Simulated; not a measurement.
# Ionising silicon step by step, Si²⁺ to Si⁹⁺

How much does each further electron of silicon cost? Each ion is computed in its NIST ground configuration. Each value is a difference of total energies (Δ-SCF).

Program: a radial shooting solver on a logarithmic mesh, Libxc functionals. Level of theory: Dirac Kohn-Sham, PBEsol, spin-unpolarised, spherical densities, finite nucleus; open shells are shared between the two j in proportion to 2j + 1. These are calculated values, not measurements, unless marked.

## 1. The system

```
element             : silicon (Z = 14)
charges             : 2 to 9
first configuration : [Ne] 3s2
last configuration  : [He] 2s2 2p1
```

Outer shells as boxes (Hund's rule):

Si²⁺
```
[Ne] core
3s [↑↓]
```

Si⁹⁺
```
[He] core
2s [↑↓]
2p [↑ ][  ][  ]
```

## 2. Si²⁺, [Ne] 3s2

Input:

```text
Z 14
configuration [Ne] 3s2 3p0 4s0
relativity Dirac
functional pbe_sol,pbe_sol
spin unpolarised
j_filling average
nucleus finite rms 3.1224 fm
c 137.035999084
```

## 3. Si³⁺, [Ne] 3s1

Input: that of step 2 with these lines changed.

```diff
@@ -1,3 +1,3 @@
 Z 14
-configuration [Ne] 3s2 3p0 4s0
+configuration [Ne] 3s1
 relativity Dirac
```

## 4. Si⁴⁺, [Ne]

Input: that of step 3 with these lines changed.

```diff
@@ -1,3 +1,3 @@
 Z 14
-configuration [Ne] 3s1
+configuration [Ne]
 relativity Dirac
```

## 5. Si⁵⁺, [He] 2s2 2p5

Input: that of step 4 with these lines changed.

```diff
@@ -1,3 +1,3 @@
 Z 14
-configuration [Ne]
+configuration [He] 2s2 2p5 3s0 3p0
 relativity Dirac
```

## 6. Si⁶⁺, [He] 2s2 2p4

Input: that of step 5 with these lines changed.

```diff
@@ -1,3 +1,3 @@
 Z 14
-configuration [He] 2s2 2p5 3s0 3p0
+configuration [He] 2s2 2p4 3s0 3p0
 relativity Dirac
```

## 7. Si⁷⁺, [He] 2s2 2p3

Input: that of step 6 with these lines changed.

```diff
@@ -1,3 +1,3 @@
 Z 14
-configuration [He] 2s2 2p4 3s0 3p0
+configuration [He] 2s2 2p3
 relativity Dirac
```

## 8. Si⁸⁺, [He] 2s2 2p2

Input: that of step 7 with these lines changed.

```diff
@@ -1,3 +1,3 @@
 Z 14
-configuration [He] 2s2 2p3
+configuration [He] 2s2 2p2
 relativity Dirac
```

## 9. Si⁹⁺, [He] 2s2 2p1

Input: that of step 8 with these lines changed.

```diff
@@ -1,3 +1,3 @@
 Z 14
-configuration [He] 2s2 2p2
+configuration [He] 2s2 2p1 3s0 3p0
 relativity Dirac
```

What does the calculation give? Wanted: for each run, species; configuration; Δ-SCF; −ε(HOMO); NIST; error.

The runs gave:

| species | configuration | Δ-SCF (eV) | −ε(HOMO) (eV) | NIST (eV) | error (%) |
| --- | --- | --- | --- | --- | --- |
| Si²⁺ | [Ne] 3s2 | 33.899 | 28.489 | 33.493 (exp.) | +1.2 |
| Si³⁺ | [Ne] 3s1 | 44.801 | 39.357 | 45.142 (exp.) | -0.8 |
| Si⁴⁺ | [Ne] | 167.81 | 148.12 | 166.77 (exp.) | +0.6 |
| Si⁵⁺ | [He] 2s2 2p5 | 208.75 | 187.55 | 205.28 (semi-emp.) | +1.7 |
| Si⁶⁺ | [He] 2s2 2p4 | 252.52 | 229.91 | 246.57 (semi-emp.) | +2.4 |
| Si⁷⁺ | [He] 2s2 2p3 | 298.98 | 275.04 | 303.59 (semi-emp.) | -1.5 |
| Si⁸⁺ | [He] 2s2 2p2 | 347.91 | 322.75 | 351.3 (semi-emp.) | -1.0 |

**Reading.** Reference values: NIST Atomic Spectra Database (exp. measured, semi-emp. semi-empirical, theory a theoretical value adopted there). The steepest step, after dividing by the final charge, comes at Si⁴⁺ in [Ne], where the value goes from 44.801 to 167.81 eV. There the highest level belongs to another shell. Against the measured or semi-empirical entries the Δ-SCF values err by +0.4 % on average (signed), at worst +2.4 % (Si⁶⁺). Minus the highest eigenvalue gives 84 to 93 % of the Δ-SCF value along the ladder. Spin polarisation and multiplet splitting are left out, so open shells lie too high by an amount that depends on their filling.

**Sources of the measured values.**

NIST Atomic Spectra Database reports: ionisation energy of Si²⁺ 33.493 eV; ionisation energy of Si³⁺ 45.1418 eV; ionisation energy of Si⁴⁺ 166.767 eV.

Time and hardware: 8 timed runs behind this took 0.04 to 3.6 s of wall time each (median 0.05 s), on one thread (processor not recorded).
